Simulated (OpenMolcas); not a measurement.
# Eu³⁺ among point charges: CASSCF levels and susceptibility

Aim: the splitting of the states of Eu³⁺ in the field of 6 point charges, its lowest levels with spin-orbit coupling and its magnetic susceptibility.

The numbers are computed with OpenMolcas 26.06 (state-averaged CASSCF, spin-orbit coupling by RASSI with atomic mean-field integrals), except any that are marked as measured or tabulated.

## (1) Starting point

| Item | Value |
| --- | --- |
| Species | Eu³⁺ (europium, Z = 63, 60 electrons) |
| Basis | ANO-RCC-VDZP [7s6p4d2f1g], 68 functions |
| Scalar Hamiltonian | DKH2, point nucleus |
| Inactive shells | 1s 2s 2p 3s 3p 3d 4s 4p 4d 5s 5p |
| Active space | 6 electrons in 7 orbitals (4f) |
| Some configurations of this space | 4f6 |
| Orbitals | optimised for the highest spin of each parity, averaged over all roots |

Outer shells as boxes (Hund's rule):

4f6
```
4f [↑ ][↑ ][↑ ][↑ ][↑ ][↑ ][  ]
```

The ion sits among 6 point charges of -1 e arranged as a trigonal antiprism (D3d), 2.33 Å from the ion, with a polar angle of 63.5° against the regular 54.74°.

Each step is its own input file, run in one work folder so that later steps find the files of earlier ones. Labels, J, g values, rates, χT and fits are worked out afterwards by a script from the matrices that RASSI stores. The input lists half of the charges; inversion (Group=XYZ) makes the rest.

## (2) One- and two-electron integrals

a.inp

```
&GATEWAY
Coord
1

Eu 0.0 0.0 0.0
Basis=ANO-RCC-VDZP
Group=XYZ
NoMove
AngMom=0.0 0.0 0.0
AMFI
XField
3 Angstrom 0
0.000000 2.085076 1.039884 -1.000000
1.805728 -1.042538 1.039884 -1.000000
1.805728 1.042538 -1.039884 -1.000000
&SEWARD
```

Launch:

```sh
$ OMP_NUM_THREADS=1 MOLCAS_MEM=2252 MOLCAS_PROJECT=a pymolcas a.inp > a.log
```

The program printed:

```text
Basis set label: EU.ANO-RCC...7S6P4D2F1G.

      Electronic valence basis set:
      ------------------
      Associated Effective Charge  63.000000 au
      Associated Actual Charge     63.000000 au
      Nuclear Model: Point charge

      Shell  nPrim  nBasis  Cartesian Spherical Contaminant
         s      25       7        X
         p      22       6        X
         d      15       4                 X
         f      11       2                 X
         g       4       1                 X
                  Relativistic Douglas-Kroll-Hess integrals:
                    - DKH order of Hamiltonian: 2
                    - DKH order of Properties : 0
                  Atomic mean-field integrals
```

## (3) CASSCF: septets of even parity, 7 roots

a.inp

```
&RASSCF
FileOrb=start.orb
Symmetry=1
Spin=7
nActEl=6 0 0
Inactive=15 12
Ras2=0 7
CIRoot=7 7 1
SDav=7
CIMx=300
Iter=120 100
PrWF=0.3
OrbListing=Nothing
MaxOrb=0
>>> COPY $Project.JobIph JOB001
```

start.orb holds the contracted functions of the basis, ordered by shell, or the orbitals of the step before.

The program printed:

```text
Wave function specifications:
      -----------------------------

      Number of closed shell electrons          54
      Number of electrons in active shells       6
      Max number of holes in RAS1 space          0
      Max nr of electrons in RAS3 space          0
      Number of inactive orbitals               27
      Number of active orbitals                  7
      Number of secondary orbitals              34
      Spin quantum number                      3.0
      State symmetry                             1
Orbital specifications:
      -----------------------

      Symmetry species                           1   2
                                                ag  au
      Frozen orbitals                            0   0
      Inactive orbitals                         15  12
      Active orbitals                            0   7
      RAS1 orbitals                              0   0
      RAS2 orbitals                              0   7
      RAS3 orbitals                              0   0
      Secondary orbitals                        21  13
      Deleted orbitals                           0   0
      Number of basis functions                 36  32
      Number of CSFs                             7
      Number of root(s) required                 7
      Iter CI   SX   CI       RASSCF       Energy    max ROT     max BLB   max BLB  Level Ln srch  Step   QN
          iter iter root      energy       change     param      element    value   shift minimum  type update
 Nr of preliminary CI iterations:   1
      Total energies have been shifted. Add               -10000.00 au
        1   1    8    0  -837.45604249    0.00E+00  -9.52E-02   10  23 2 -3.05E-01*  0.00   0.00    SX    NO
        2   1    9    0  -837.56456456   -1.09E-01* -7.09E-02   14  27 1 -1.49E-01*  0.32   0.00    SX    NO
        3   1    9    0  -837.59730782   -3.27E-02* -4.73E-02    9  25 2  9.99E-02*  0.04   0.00    SX    NO
        4   1    9    0  -837.60487603   -7.57E-03*  3.67E-02   12  25 2  6.96E-02*  0.23   0.00    SX    NO
        5   1    9    0  -837.61120302   -6.33E-03*  1.39E-02    9  25 2  5.23E-02*  0.08   0.59    LS   YES
        6   1    7    0  -837.61751195   -6.31E-03*  1.23E-03    9  25 2  6.00E-03*  0.14   1.08    QN   YES
        7   1    7    0  -837.61755228   -4.03E-05*  8.19E-04   16  22 2 -2.81E-04*  0.14   1.01    QN   YES
        8   1    7    0  -837.61755244   -1.66E-07*  3.44E-04   16  22 2  2.22E-04*  0.14   0.58    LS   YES
        9   1    6    0  -837.61755263   -1.85E-07* -2.32E-05   10  20 2  5.85E-05   0.14   1.00    QN   YES
       10   1    5    0  -837.61755264   -8.81E-09   1.69E-05   12  25 2  1.35E-05   0.14   1.10    QN   YES
      Convergence after 10 iterations
       11   1    5    0  -837.61755264   -5.06E-10   1.69E-05   14  20 2 -4.83E-06   0.14   1.10    QN   YES
      Natural orbitals and occupation numbers for root  1
      sym 2:  -0.000000   1.000000   1.000000   1.000000   1.000000   1.000000   1.000000
      Natural orbitals and occupation numbers for root  2
      sym 2:   1.000000   1.000000   1.000000   1.000000   1.000000   1.000000  -0.000000
      Natural orbitals and occupation numbers for root  3
      sym 2:   1.000000   0.000000   1.000000   1.000000   1.000000   1.000000   1.000000
::    RASSCF root number  1 Total energy: -10837.62027883
::    RASSCF root number  2 Total energy: -10837.61984778
::    RASSCF root number  3 Total energy: -10837.61786163
::    RASSCF root number  4 Total energy: -10837.61786163
::    RASSCF root number  5 Total energy: -10837.61589187
::    RASSCF root number  6 Total energy: -10837.61589187
::    RASSCF root number  7 Total energy: -10837.61523485
```

## (4) CASSCF: quintets of even parity, 140 roots

a.inp

```
&RASSCF
FileOrb=start.orb
Symmetry=1
Spin=5
nActEl=6 0 0
Inactive=15 12
Ras2=0 7
CIRoot=140 140 1
SDav=140
CIMx=300
Iter=120 100
PrWF=0.3
OrbListing=Nothing
MaxOrb=0
CIOnly
>>> COPY $Project.JobIph JOB002
```

The program printed:

```text
Wave function specifications:
      -----------------------------

      Number of closed shell electrons          54
      Number of electrons in active shells       6
      Max number of holes in RAS1 space          0
      Max nr of electrons in RAS3 space          0
      Number of inactive orbitals               27
      Number of active orbitals                  7
      Number of secondary orbitals              34
      Spin quantum number                      2.0
      State symmetry                             1
Orbital specifications:
      -----------------------

      Symmetry species                           1   2
                                                ag  au
      Frozen orbitals                            0   0
      Inactive orbitals                         15  12
      Active orbitals                            0   7
      RAS1 orbitals                              0   0
      RAS2 orbitals                              0   7
      RAS3 orbitals                              0   0
      Secondary orbitals                        21  13
      Deleted orbitals                           0   0
      Number of basis functions                 36  32
      Number of CSFs                           140
      Number of root(s) required               140
      Iter CI   SX   CI       RASSCF       Energy    max ROT     max BLB   max BLB  Level Ln srch  Step   QN
          iter iter root      energy       change     param      element    value   shift minimum  type update
 Nr of preliminary CI iterations:   1
        1   1    0    0-10837.39415218    0.00E+00   0.00E+00   18  31 2 -1.64E-02*  0.00   0.00    SX    NO
      Natural orbitals and occupation numbers for root  1
      sym 2:   0.764914   0.820079   0.906309   0.924739   0.913595   0.889102   0.781262
      Natural orbitals and occupation numbers for root  2
      sym 2:   0.763975   0.782695   0.910799   0.924092   0.909266   0.819100   0.890073
      Natural orbitals and occupation numbers for root  3
      sym 2:   0.924061   0.914475   0.823022   0.757274   0.797468   0.909600   0.874100
::    RASSCF root number  1 Total energy: -10837.50741871
::    RASSCF root number  2 Total energy: -10837.50741871
::    RASSCF root number  3 Total energy: -10837.50666697
::    RASSCF root number  4 Total energy: -10837.50666697
::    RASSCF root number  5 Total energy: -10837.50653725
::    RASSCF root number  6 Total energy: -10837.49186641
::    RASSCF root number  7 Total energy: -10837.49183852
::    RASSCF root number  8 Total energy: -10837.49183852
::    RASSCF root number  9 Total energy: -10837.49174386
::    RASSCF root number 10 Total energy: -10837.49174386
::    RASSCF root number 11 Total energy: -10837.49164731
::    RASSCF root number 12 Total energy: -10837.49113788
::    RASSCF root number 13 Total energy: -10837.49109542
::    RASSCF root number 14 Total energy: -10837.49109542
::    RASSCF root number 15 Total energy: -10837.49101803
::    RASSCF root number 16 Total energy: -10837.49101803
::    RASSCF root number 17 Total energy: -10837.49033556
::    RASSCF root number 18 Total energy: -10837.49033258
::    RASSCF root number 19 Total energy: -10837.49033258
::    RASSCF root number 20 Total energy: -10837.49026290
::    RASSCF root number 21 Total energy: -10837.49023355
::    RASSCF root number 22 Total energy: -10837.49023355
::    RASSCF root number 23 Total energy: -10837.48636585
::    RASSCF root number 24 Total energy: -10837.48636585
::    RASSCF root number 25 Total energy: -10837.48568004
::    RASSCF root number 26 Total energy: -10837.48562991
::    RASSCF root number 27 Total energy: -10837.48500738
::    RASSCF root number 28 Total energy: -10837.48500738
::    RASSCF root number 29 Total energy: -10837.48438866
::    RASSCF root number 30 Total energy: -10837.48438866
```

CIOnly: the orbitals of an earlier block are kept, and only the CI is solved.

## (5) CASSCF: triplets of even parity, 162 roots

a.inp

```
&RASSCF
FileOrb=start.orb
Symmetry=1
Spin=3
nActEl=6 0 0
Inactive=15 12
Ras2=0 7
CIRoot=162 162 1
SDav=588
CIMx=300
Iter=120 100
PrWF=0.3
OrbListing=Nothing
MaxOrb=0
CIOnly
>>> COPY $Project.JobIph JOB003
```

The program printed:

```text
Wave function specifications:
      -----------------------------

      Number of closed shell electrons          54
      Number of electrons in active shells       6
      Max number of holes in RAS1 space          0
      Max nr of electrons in RAS3 space          0
      Number of inactive orbitals               27
      Number of active orbitals                  7
      Number of secondary orbitals              34
      Spin quantum number                      1.0
      State symmetry                             1
Orbital specifications:
      -----------------------

      Symmetry species                           1   2
                                                ag  au
      Frozen orbitals                            0   0
      Inactive orbitals                         15  12
      Active orbitals                            0   7
      RAS1 orbitals                              0   0
      RAS2 orbitals                              0   7
      RAS3 orbitals                              0   0
      Secondary orbitals                        21  13
      Deleted orbitals                           0   0
      Number of basis functions                 36  32
      Number of CSFs                           588
      Number of root(s) required               162
      Iter CI   SX   CI       RASSCF       Energy    max ROT     max BLB   max BLB  Level Ln srch  Step   QN
          iter iter root      energy       change     param      element    value   shift minimum  type update
 Nr of preliminary CI iterations:   1
        1   1    0    0-10837.38666078    0.00E+00   0.00E+00   16  29 2 -1.79E-02*  0.00   0.00    SX    NO
      Natural orbitals and occupation numbers for root  1
      sym 2:   0.828756   0.846967   0.878122   0.860676   0.878122   0.846967   0.860390
      Natural orbitals and occupation numbers for root  2
      sym 2:   0.820080   0.854075   0.874438   0.867409   0.881971   0.850598   0.851429
      Natural orbitals and occupation numbers for root  3
      sym 2:   0.820127   0.851059   0.882009   0.867786   0.874183   0.850732   0.854105
::    RASSCF root number  1 Total energy: -10837.41354231
::    RASSCF root number  2 Total energy: -10837.41352419
::    RASSCF root number  3 Total energy: -10837.41352419
::    RASSCF root number  4 Total energy: -10837.40914343
::    RASSCF root number  5 Total energy: -10837.40911258
::    RASSCF root number  6 Total energy: -10837.40911258
::    RASSCF root number  7 Total energy: -10837.40902988
::    RASSCF root number  8 Total energy: -10837.40902988
::    RASSCF root number  9 Total energy: -10837.40895821
::    RASSCF root number 10 Total energy: -10837.40875593
::    RASSCF root number 11 Total energy: -10837.40865082
::    RASSCF root number 12 Total energy: -10837.40865082
::    RASSCF root number 13 Total energy: -10837.40846229
::    RASSCF root number 14 Total energy: -10837.40846229
::    RASSCF root number 15 Total energy: -10837.40824114
::    RASSCF root number 16 Total energy: -10837.40824059
::    RASSCF root number 17 Total energy: -10837.40798762
::    RASSCF root number 18 Total energy: -10837.40798762
::    RASSCF root number 19 Total energy: -10837.40769831
::    RASSCF root number 20 Total energy: -10837.40769831
::    RASSCF root number 21 Total energy: -10837.40735340
::    RASSCF root number 22 Total energy: -10837.40735304
::    RASSCF root number 23 Total energy: -10837.40687489
::    RASSCF root number 24 Total energy: -10837.40687489
::    RASSCF root number 25 Total energy: -10837.40610624
::    RASSCF root number 26 Total energy: -10837.40610624
::    RASSCF root number 27 Total energy: -10837.40418241
::    RASSCF root number 28 Total energy: -10837.40414590
::    RASSCF root number 29 Total energy: -10837.40414590
::    RASSCF root number 30 Total energy: -10837.40404582
```

CIOnly: the orbitals of an earlier block are kept, and only the CI is solved.

(Part 1 of 2 ends here.)

Cost: the OpenMolcas run behind this took 51 s (wall time) on one thread of Arm Neoverse V2. The host was shared, so the time is rough.
